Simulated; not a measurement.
# CoSi: a trial structure relaxed

Where does CoSi go from the start given, structure reported for this formula (P2_13, No. 198)?

The COD entry's cell or inner coordinates are ideal or old and differ from later refinements, so a difference from it is no clean test against experiment.

Program: an electronic-structure code. Level of theory: DFT r2SCAN, scalar-relativistic, plane waves, PAW. These are calculated values, not measurements.

**1. The structure to begin with**

Symmetry: P2_13, No. 198, cubic system. The conventional cell has a = 4.438 Å, b = 4.438 Å, c = 4.438 Å, α = 90.00°, β = 90.00°, γ = 90.00°. Around Co (site symmetry 3) lie 7 Si at 2.28 to 2.47 Å. Si (site symmetry 3) is surrounded by 7 Co at 2.28 to 2.47 Å.

As a file:

```cif
data_structure
_symmetry_space_group_name_H-M 'P 1'
_symmetry_Int_Tables_number 1
_cell_length_a 4.4380
_cell_length_b 4.4380
_cell_length_c 4.4380
_cell_angle_alpha 90.000
_cell_angle_beta 90.000
_cell_angle_gamma 90.000
_cell_volume 87.41
loop_
_atom_site_label
_atom_site_type_symbol
_atom_site_fract_x
_atom_site_fract_y
_atom_site_fract_z
_atom_site_occupancy
Co1 Co 0.14000 0.14000 0.14000 1
Co2 Co 0.36000 0.86000 0.64000 1
Co3 Co 0.64000 0.36000 0.86000 1
Co4 Co 0.86000 0.64000 0.36000 1
Si1 Si 0.84300 0.84300 0.84300 1
Si2 Si 0.65700 0.15700 0.34300 1
Si3 Si 0.34300 0.65700 0.15700 1
Si4 Si 0.15700 0.34300 0.65700 1
```

This is candidate A: structure reported for this formula (P2_13, No. 198).

**2. A first look at the start (candidate A)**

input.yaml

```yaml
crystal:
  lattice:
    - [4.438, 0.0, 0.0]
    - [0.0, 4.438, 0.0]
    - [0.0, 0.0, 4.438]
  atoms:
    - { symbol: Co, position: [0.14, 0.14, 0.14], spin: 3.0 }
    - { symbol: Co, position: [0.36, 0.86, 0.64], spin: 3.0 }
    - { symbol: Co, position: [0.64, 0.36, 0.86], spin: 3.0 }
    - { symbol: Co, position: [0.86, 0.64, 0.36], spin: 3.0 }
    - { symbol: Si, position: [0.843, 0.843, 0.843] }
    - { symbol: Si, position: [0.657, 0.157, 0.343] }
    - { symbol: Si, position: [0.343, 0.657, 0.157] }
    - { symbol: Si, position: [0.157, 0.343, 0.657] }
basis:
  ecutwfc: 500
kpoints:
  mp_grid: { grid: [4, 4, 4] }
hamiltonian:
  xc: r2scan
scf:
  occupations: { method: gaussian, width: 0.1 }
  lower_state_search: "off"
output:
  forces: true
  stress: true
  eigenvalues: true
  populations: true
magnetization:
  spin_polarized: true
```

On the command line:

```bash
$ dft run input.yaml --threads 1 --pin off --max-ram 3072MiB --backend cpu --events-out ev --progress --plain --runs-dir out
```

What it wrote:

```text
Warning: RAYON_NUM_THREADS=1 ignored (pool sized by the plan → 1); use --threads N
Engine: dft, x86_64-unknown-linux-gnu
Pseudopotentials: kind: paw
Pseudopotential: Co, paw, valence charge 17, recommended cutoff 500 eV (meta_gga), Co.paw
Pseudopotential: Si, paw, valence charge 4, recommended cutoff 500 eV (meta_gga), Si.paw
Functional definition: r2SCAN
  parameter k0 = 0.174
  parameter k1 = 0.065
  parameter a1 = 4.9479
  exchange = r2scan_x(k0 = k0, k1 = k1, a1 = a1)
  correlation = r2scan_c
Crystal: 8 atoms, lattice volume = 87.410 Å³
Basis set: ecut = 500 eV, 2205 PW (Γ), exchange–correlation on 144×144×144 points (64 copies of the dense FFT grid, shifted against one another)
Bands: 58, of which v1, the nominal top of the filled ones, is band 42 counted from 1 (41 counted from 0)
Symmetry: 12 space group operations
Space group: P213 (ITA 198), of the structure as read, at distance tolerance 4.4e-5 Å
Magnetic group: BNS 198.9 (UNI 1511), of the structure as read, at distance tolerance 4.4e-5 Å
k-points: 11 of 64 (time reversal used)
Non-local potential: Co, projectors of the file, l = 0: 3, l = 1: 2, l = 2: 3, l = 3: 1
Non-local potential: Si, projectors of the file, l = 0: 2, l = 1: 2, l = 2: 2
PAW form: soft (Blöchl's): semilocal exchange-correlation on the pseudo side does not see the compensation charge
PAW frozen core: Co, regenerated for the run's functional (the file was generated under x = pbe(κ = 0.804, μ = 0.2195149727645171), c = pbe(β = 0.06672455060314922))
PAW frozen core: Si, regenerated for the run's functional (the file was generated under x = pbe(κ = 0.804, μ = 0.2195149727645171), c = pbe(β = 0.06672455060314922))
PAW one-centre angular grid: Co, 590 points (default); XC on 160 Gauss nodes
PAW one-centre angular grid: Si, 302 points (default); XC on 160 Gauss nodes
Initial density: superposition of atomic densities (chi_scale 0.1, normalization cell)
Starting moments: Σ|m| = 12 μB on 4 of 8 sites
Initial wavefunctions: pseudopotential atomic-orbital guess
Functional: x = r2scan, c = r2scan; τ floored in thin density (d = 2e-4 eV/Å³)
SCF iter   1: F=-23082.018251 eV  HF=-23081.879698 eV  |F-HF|=1.39e-1  |Δ(HF+E_count)|=         —  Δρ=1.71e-1 (↑1.18e-1 ↓1.71e-1)  dr2=5.26e0  dr2_τ=2.72e-1  dr2_m=1.63e1  M=4.084 μB ∫|m|=6.300 μB  β_m=0.30  ethr=3.10e-3  ⟨swp⟩=7.9  Hψ=5365  notcnv=0  defer=6
preconditioner: auto → Kerker (q_TF=auto, 2.710 Å⁻¹)  [metal: Δε(μ)=0.055 eV  Ē_g=9.834 eV  σ=0.100 eV  W_gap=0.30  n_scr=26 (ndim 8)  ℏωp=28.6 eV  f_vac=0.000  D(μ)=2.85/eV (n_scr^D=18)]
spin=Collinear: Kerker preconditioning applied to the charge; magnetization (m = ρ↑ − ρ↓) channel mixes plain (no charge-response kernel on spin).
SCF iter   2: F=-23084.587960 eV  HF=-23081.909480 eV  |F-HF|=2.68e0  |Δ(HF+E_count)|=   2.98e-2  Δρ=1.41e-1 (↑1.41e-1 ↓1.34e-1)  dr2=1.33e0  dr2_τ=5.78e-1  dr2_m=1.49e1  M=4.274 μB ∫|m|=6.796 μB  β_m=0.48  ethr=3.10e-3  ⟨swp⟩=3.4  Hψ=2455  notcnv=0  defer=158
Mixer restart at iter 2: flushing history
preconditioner: auto → Resta (q_TF=auto, 2.710 Å⁻¹)  ε∞=9.8  [insulator: Δε(μ)=0.200 eV  Ē_g=9.679 eV  σ=0.100 eV  W_gap=0.59  n_scr=26 (ndim 8)  ℏωp=28.6 eV  f_vac=0.000  D(μ)=3.14/eV (n_scr^D=26)  ε∞_Penn≈9.8]
spin=Collinear: Resta preconditioning applied to the charge; magnetization (m = ρ↑ − ρ↓) channel mixes plain (no charge-response kernel on spin).
spin-set hold released at iteration 2 (the charge has settled, or the pull on large starting moments outlasts its swing): the magnetisation degrees of freedom join the quasi-Newton model from the next iteration; the mixer history was flushed
SCF iter   3: F=-23084.934655 eV  HF=-23083.809023 eV  |F-HF|=1.13e0  |Δ(HF+E_count)|=    1.90e0  Δρ=8.58e-2 (↑8.24e-2 ↓8.58e-2)  dr2=1.03e0  dr2_τ=1.91e-1  dr2_m=5.48e0  M=3.987 μB ∫|m|=6.285 μB  β_m=1.15  ethr=1.58e-3  ⟨swp⟩=2.0  Hψ=1437  notcnv=0  defer=158  κ⁻¹=1.0e0(r=1)
SCF iter   4: F=-23085.629007 eV  HF=-23085.151227 eV  |F-HF|=4.78e-1  |Δ(HF+E_count)|=    1.34e0  Δρ=1.91e-2 (↑1.91e-2 ↓1.59e-2)  dr2=2.83e-1  dr2_τ=1.95e-3  dr2_m=1.96e-1  M=3.172 μB ∫|m|=4.960 μB  β_m=1.20  ethr=1.23e-3  ⟨swp⟩=2.5  Hψ=1982  notcnv=0  defer=158  κ⁻¹=2.0e-2(r=2)
SCF iter   5: F=-23085.802512 eV  HF=-23085.577204 eV  |F-HF|=2.25e-1  |Δ(HF+E_count)|=   4.26e-1  Δρ=6.58e-3 (↑6.58e-3 ↓4.29e-3)  dr2=8.43e-2  dr2_τ=1.05e-3  dr2_m=6.48e-3  M=2.967 μB ∫|m|=4.307 μB  β_m=1.20  ethr=3.37e-4  ⟨swp⟩=2.4  Hψ=2187  notcnv=0  defer=164  κ⁻¹=7.2e-3(r=3)
SCF iter   6: F=-23085.885707 eV  HF=-23085.829574 eV  |F-HF|=5.61e-2  |Δ(HF+E_count)|=   2.52e-1  Δρ=4.18e-3 (↑4.18e-3 ↓3.36e-3)  dr2=1.50e-2  dr2_τ=2.51e-4  dr2_m=6.60e-3  M=2.781 μB ∫|m|=3.770 μB  β_m=1.20  ethr=1.00e-4  ⟨swp⟩=2.0  Hψ=2283  notcnv=0  defer=164  κ⁻¹=2.2e-3(r=4)
SCF iter   7: F=-23085.909601 eV  HF=-23085.898305 eV  |F-HF|=1.13e-2  |Δ(HF+E_count)|=   6.87e-2  Δρ=3.11e-3 (↑3.11e-3 ↓2.09e-3)  dr2=4.53e-3  dr2_τ=6.87e-5  dr2_m=2.91e-3  M=2.625 μB ∫|m|=3.383 μB  β_m=1.20  ethr=1.78e-5  ⟨swp⟩=2.1  Hψ=2343  notcnv=0  defer=164  κ⁻¹=8.7e-5(r=5)
SCF iter   8: F=-23085.917895 eV  HF=-23085.908976 eV  |F-HF|=8.92e-3  |Δ(HF+E_count)|=   1.07e-2  Δρ=3.56e-3 (↑3.09e-3 ↓3.56e-3)  dr2=1.02e-3  dr2_τ=8.38e-5  dr2_m=7.85e-3  M=2.518 μB ∫|m|=3.257 μB  β_m=1.20  ethr=5.39e-6  ⟨swp⟩=2.5  Hψ=2067  notcnv=0  defer=164  κ⁻¹=4.7e-5(r=6)
SCF iter   9: F=-23085.926956 eV  HF=-23085.917468 eV  |F-HF|=9.49e-3  |Δ(HF+E_count)|=   8.49e-3  Δρ=4.09e-3 (↑3.12e-3 ↓4.09e-3)  dr2=1.27e-3  dr2_τ=8.65e-5  dr2_m=9.61e-3  M=2.372 μB ∫|m|=3.099 μB  β_m=1.20  ethr=1.21e-6  ⟨swp⟩=2.0  Hψ=2101  notcnv=0  defer=164  κ⁻¹=3.2e-6(r=7)
[... 23 lines left out ...]
SCF iter  33: F=-23086.019609 eV  HF=-23085.989649 eV  |F-HF|=3.00e-2  |Δ(HF+E_count)|=   4.09e-3  Δρ=1.65e-2 (↑1.29e-2 ↓1.65e-2)  dr2=1.16e-2  dr2_τ=1.75e-3  dr2_m=1.73e-1  M=1.336 μB ∫|m|=2.095 μB  ethr=1.14e-6  ⟨swp⟩=7.4  Hψ=6666  notcnv=0
Mixer restart at iter 33: flushing history
iteration 33: the SCF's residuals had fallen too slowly under its mixing. It goes on by minimising its free energy, and can end on another state than longer mixing would; under `scf.algorithm: density_mixing` no SCF does so, but by `scf.convergence.dm_fallback`
SCF iter  34: F=-23086.222767 eV  HF=-23086.221171 eV  |F-HF|=1.60e-3  |Δ(HF+E_count)|=   2.32e-1  Δρ=5.80e-3 (↑3.40e-3 ↓5.80e-3)  dr2=3.88e-3  dr2_τ=1.50e-4  dr2_m=1.69e-2  M=0.089 μB ∫|m|=0.310 μB  ethr=1.14e-6  ⟨swp⟩=6.0  Hψ=10191  notcnv=0
SCF iter  35: F=-23086.228828 eV  HF=-23086.228920 eV  |F-HF|=9.18e-5  |Δ(HF+E_count)|=   7.75e-3  Δρ=2.50e-3 (↑1.33e-3 ↓2.50e-3)  dr2=9.58e-4  dr2_τ=2.22e-5  dr2_m=2.92e-3  M=0.061 μB ∫|m|=0.162 μB  ethr=1.14e-6  ⟨swp⟩=4.9  Hψ=6263  notcnv=0
SCF iter  36: F=-23086.230620 eV  HF=-23086.230622 eV  |F-HF|=1.40e-6  |Δ(HF+E_count)|=   1.70e-3  Δρ=5.71e-4 (↑5.71e-4 ↓3.23e-4)  dr2=4.09e-5  dr2_τ=1.58e-6  dr2_m=1.54e-4  M=0.020 μB ∫|m|=0.042 μB  ethr=1.14e-6  ⟨swp⟩=4.3  Hψ=6229  notcnv=0
SCF iter  37: F=-23086.230740 eV  HF=-23086.230741 eV  |F-HF|=1.40e-6  |Δ(HF+E_count)|=   1.20e-4  Δρ=8.20e-5 (↑3.38e-5 ↓8.20e-5)  dr2=2.63e-6  dr2_τ=3.72e-8  dr2_m=2.52e-6  M=0.002 μB ∫|m|=0.005 μB  ethr=4.87e-8  ⟨swp⟩=3.4  Hψ=4594  notcnv=0
SCF iter  38: F=-23086.230743 eV  HF=-23086.230743 eV  |F-HF|=1.38e-8  |Δ(HF+E_count)|=   1.47e-6  Δρ=5.67e-6 (↑2.31e-6 ↓5.67e-6)  dr2=1.93e-8  dr2_τ=4.08e-10  dr2_m=1.04e-8  M=0.000 μB ∫|m|=0.000 μB  ethr=1.19e-10  ⟨swp⟩=4.1  Hψ=5234  notcnv=0
SCF iter  39: F=-23086.230743 eV  HF=-23086.230743 eV  |F-HF|=6.40e-10  |Δ(HF+E_count)|=  4.22e-10  Δρ=1.14e-6 (↑1.14e-6 ↓2.52e-7)  dr2=5.70e-10  dr2_τ=1.89e-11  dr2_m=2.36e-10  M=0.000 μB ∫|m|=0.000 μB  ethr=2.30e-11  ⟨swp⟩=1.6  Hψ=3755  notcnv=0
SCF iter  40: F=-23086.230743 eV  HF=-23086.230743 eV  |F-HF|=4.00e-11  |Δ(HF+E_count)|=  6.18e-11  Δρ=2.09e-7 (↑4.55e-8 ↓2.09e-7)  dr2=2.08e-11  dr2_τ=2.24e-13  dr2_m=8.12e-12  M=0.000 μB ∫|m|=0.000 μB  ethr=1.00e-12  ⟨swp⟩=1.0  Hψ=3211  notcnv=0
SCF iter  41: F=-23086.230743 eV  HF=-23086.230743 eV  |F-HF|=4.00e-11  |Δ(HF+E_count)|=  3.64e-12  Δρ=2.09e-7 (↑4.55e-8 ↓2.09e-7)  dr2=2.08e-11  dr2_τ=2.24e-13  dr2_m=8.12e-12  M=0.000 μB ∫|m|=0.000 μB  ethr=1.00e-12  ⟨swp⟩=1.0  Hψ=3211  notcnv=0
WARN: the starting moments were not kept: the SCF closed with an absolute magnetisation of 9.5e-6 μB, where they sum to 12 μB in size (4 sites). That is at most 0.1 of that sum. Measured as dr2_m measures the in/out step, that magnetisation stands 3.5e-11 eV from none, at or under the dr2_threshold of 1.0e-7 eV: it is no larger than a step whose dr2_m would equal this threshold. The system may hold no moment; this SCF shows only that its start led to no more than that. To try another start: raise the starting moments (crystal.atoms[].spin, magnetization.per_species, magnetization.initial_magnetization, or on a non-collinear deck that types none of these the spinor_matrix: blocks that start its atoms; where the total moment is fixed, keep their sum and leave initial_magnetization as it is; typed ones take the place of any that the run laid by itself, positive ones on a crystal's lanthanoids without a Hubbard term where scf.initial_density.shell_occupations: [] is typed) or, if the notice of its spin-set hold's release reads "site moments contracting" or "site moments show no strong build", lengthen the hold (scf.mixing.spin_hold: { on: { confirm: 4 } }). Each may lead to a state that holds a moment. A second SCF, from the converged charge density, with the starting moments and any scf.initial_density.shell_occupations laid on it anew, would have followed, and was not run: the deck does not ask for one (magnetization.retry_lost_moments is false, the default). To let it run, set magnetization.retry_lost_moments: true and run the deck again, where that key's refused combinations let it; where memory then withholds it, that run's warning says so.
SCF 1 converged in 41 iterations: F = -23086.230743 eV  dr2 = 2.08e-11
SCF converged after 41 iterations
Magnetization: 0.0000 μB (42.0000 up, 42.0000 down)
Absolute magnetization: 0.0000 μB (∫|ρ↑−ρ↓|, with the PAW one-centre terms)
Spin contamination: 0.0000 ħ² per cell (⟨S²⟩ above its minimum at these occupations)
Per-site moments (μB) at R_I (Å): [(1.6355019901714664e-6, 0.941734167307408), (1.6355019901115903e-6, 0.941734167307408), (1.6355019899642807e-6, 0.941734167307408), (1.6355019904367845e-6, 0.941734167307408), (-1.2703019193169675e-7, 0.941734167307408), (-1.2703019202716475e-7, 0.941734167307408), (-1.2703019228410435e-7, 0.941734167307408), (-1.2703019237679176e-7, 0.941734167307408)]
Free energy (F): -23086.230743 eV
Harris-Foulkes:  -23086.230743 eV  (|F-HF|=4.00e-11)
Internal energy: -23086.221922 eV  (E = F + TS)
E sigma→0 (E₀):  -23086.226332 eV
Entropy (-TS):   -0.008821 eV (-1.103 meV/atom)
Fermi energy:    16.540613 eV
--- Per-component energies (eV) ---
  E_band       = -1047.738031
  E_kinetic    = 2012.420864
  E_local      = -14272.206218  (includes V_loc(G=0)·N_el)
  E_nonlocal   = 1928.462616
  E_hartree    = 6206.163923
  E_xc         = -848.009304
  E_vxc        = -1138.665828  (∫ρ·V_xc dr)
  E_paw        = -8182.414601  (= ΣΔE_a)
  E_vpaw       = -2059.132397  (= ΣTr[D̂ρ^β])
  E_aug_tail   = 0.000158  (compensation charges beyond the density's cutoff)
  E_vtau       = 69.055555  (kinetic-family band-sum trace: ∫τ·v_τ [+ j·A + Jᵃ·Aᵃ] dr)
  E_ewald      = -9929.152802
  E_core_change = -1.486557  (= ΣΔE_core)
  E_smearing   = -0.008821  (= −TS)
  E_closure    = 0.000000  (closes the sum)
  Σ components = -23086.230743   (vs F -23086.230743, Δ=0.00e0)
--- Forces (eV/Å), atoms counted from 1 ---
  atom   1  Co     0.13161597     0.13161597     0.13161597
  atom   2  Co    -0.13161597    -0.13161597     0.13161597
  atom   3  Co     0.13161597    -0.13161597    -0.13161597
  atom   4  Co    -0.13161597     0.13161597    -0.13161597
  atom   5  Si    -0.02303513    -0.02303513    -0.02303513
  atom   6  Si     0.02303513     0.02303513    -0.02303513
  atom   7  Si    -0.02303513     0.02303513     0.02303513
  atom   8  Si     0.02303513    -0.02303513     0.02303513
  max |Σ_I F_I| component: 1.25e-16 eV/Å
--- Stress (GPa, compression-positive) ---
       -7.640313      -0.000000       0.000000
       -0.000000      -7.640313       0.000000
        0.000000      -0.000000      -7.640313
  P = ⅓ Tr σ = -7.6403 GPa (-76.403 kbar)
--- Band table (eV; the first three rows and the last of 22) ---
  k-point 0 ↑: bands = ["-81.8015", "-81.7900", "-81.7900", "-81.7900", "-43.7272", "-43.7272", "-43.7272", "-43.6833", "-43.6649", "-43.6649", "-43.6649", "-43.6267", "-43.6267", "-43.6106", "-43.6106", "-43.6106", "2.0903", "7.9171", "7.9171", "7.9171", "10.6921", "10.6921", "10.6921", "12.5707", "12.5707", "12.5707", "13.1673", "13.2613", "13.2613", "13.6573", "13.6573", "13.6573", "14.0525", "14.0525", "14.0525", "15.5471", "15.5471", "15.5471", "15.6904", "15.6904", "16.5213", "16.5213", "16.5213", "19.1941", "19.1941", "19.1941", "19.5852", "19.5852", "20.2027", "20.2027", "20.2027", "21.7246", "22.8497", "22.8497", "22.8497", "25.2219", "25.2219", "25.2219"]
  k-point 1 ↑: bands = ["-81.8002", "-81.7930", "-81.7896", "-81.7887", "-43.7337", "-43.7295", "-43.7150", "-43.6882", "-43.6750", "-43.6698", "-43.6484", "-43.6255", "-43.6214", "-43.6149", "-43.6140", "-43.6100", "2.5774", "6.0228", "8.2274", "9.0233", "10.0113", "10.9322", "11.2649", "11.8126", "12.0482", "12.7416", "13.3660", "13.3846", "13.6126", "13.6622", "13.7154", "13.7589", "13.9341", "14.0893", "14.4150", "15.1468", "15.3762", "15.5857", "15.6997", "15.8336", "16.1703", "16.3569", "17.2756", "18.2686", "18.2864", "18.5599", "19.0525", "20.2528", "20.7388", "20.7502", "21.4060", "22.2264", "22.6658", "23.3649", "23.5241", "23.7873", "24.6152", "26.0254"]
  k-point 2 ↑: bands = ["-81.7969", "-81.7969", "-81.7888", "-81.7888", "-43.7334", "-43.7334", "-43.7005", "-43.7005", "-43.6759", "-43.6759", "-43.6314", "-43.6314", "-43.6180", "-43.6180", "-43.6137", "-43.6137", "3.9754", "3.9754", "9.0261", "9.0261", "10.4374", "10.4374", "11.1197", "11.1197", "12.6802", "12.6802", "13.2123", "13.2123", "13.5783", "13.5783", "13.7147", "13.7147", "14.1978", "14.1978", "14.7269", "14.7269", "15.4150", "15.4150", "15.8049", "15.8049", "16.0502", "16.0502", "17.5626", "17.5626", "18.0965", "18.0965", "21.0073", "21.0073", "21.1916", "21.1916", "21.6840", "21.6840", "22.4412", "22.4412", "23.1335", "23.1335", "26.0380", "26.0380"]
  k-point 10 ↓: bands = ["-81.7928", "-81.7928", "-81.7928", "-81.7928", "-43.7208", "-43.7208", "-43.7208", "-43.7208", "-43.6561", "-43.6561", "-43.6561", "-43.6561", "-43.6099", "-43.6099", "-43.6099", "-43.6099", "6.5740", "6.5740", "6.5740", "6.5740", "9.1468", "9.1468", "9.1468", "9.1468", "13.3759", "13.3759", "13.3759", "13.3759", "13.5240", "13.5240", "13.5240", "13.5240", "15.1058", "15.1058", "15.1058", "15.1058", "15.2398", "15.2398", "15.2398", "15.2398", "16.3350", "16.3350", "16.3350", "16.3350", "22.2719", "22.2719", "22.2719", "22.2719", "22.5275", "22.5275", "22.5275", "22.5275", "24.6209", "24.6209", "24.6209", "24.6209", "26.2436", "26.2436"]
--- Löwdin populations: 8 sites ---
  site symbol       q [e]    m [muB]
     0     Co     16.6363     0.0000
     1     Co     16.6363     0.0000
     2     Co     16.6363     0.0000
     3     Co     16.6363     0.0000
     4     Si      4.0864    -0.0000
     5     Si      4.0864    -0.0000
     6     Si      4.0864    -0.0000
     7     Si      4.0864    -0.0000
  spilling = 0.013205 (of n_electrons = 84.000000)
```

It took 3.1 min on 1 thread of Intel Xeon Platinum 8259CL at 2.50GHz (Skylake/Cascade Lake), shared host; peak memory 0.78 GiB.

Per atom:

```csv
atom,Löwdin electrons
Co1,16.64
Co2,16.64
Co3,16.64
Co4,16.64
Si5,4.09
Si6,4.09
Si7,4.09
Si8,4.09
```

The Löwdin counts miss 1.11 of the 84 electrons, which the atomic orbitals do not span, so they are no charges.

From the probe: pressure -7.6 GPa, largest force 0.23 eV/Å, gap on this mesh none (metal). Stress or forces are large, so a loose relaxation on a coarse mesh comes first.

(Continued in part 2 of 3.)
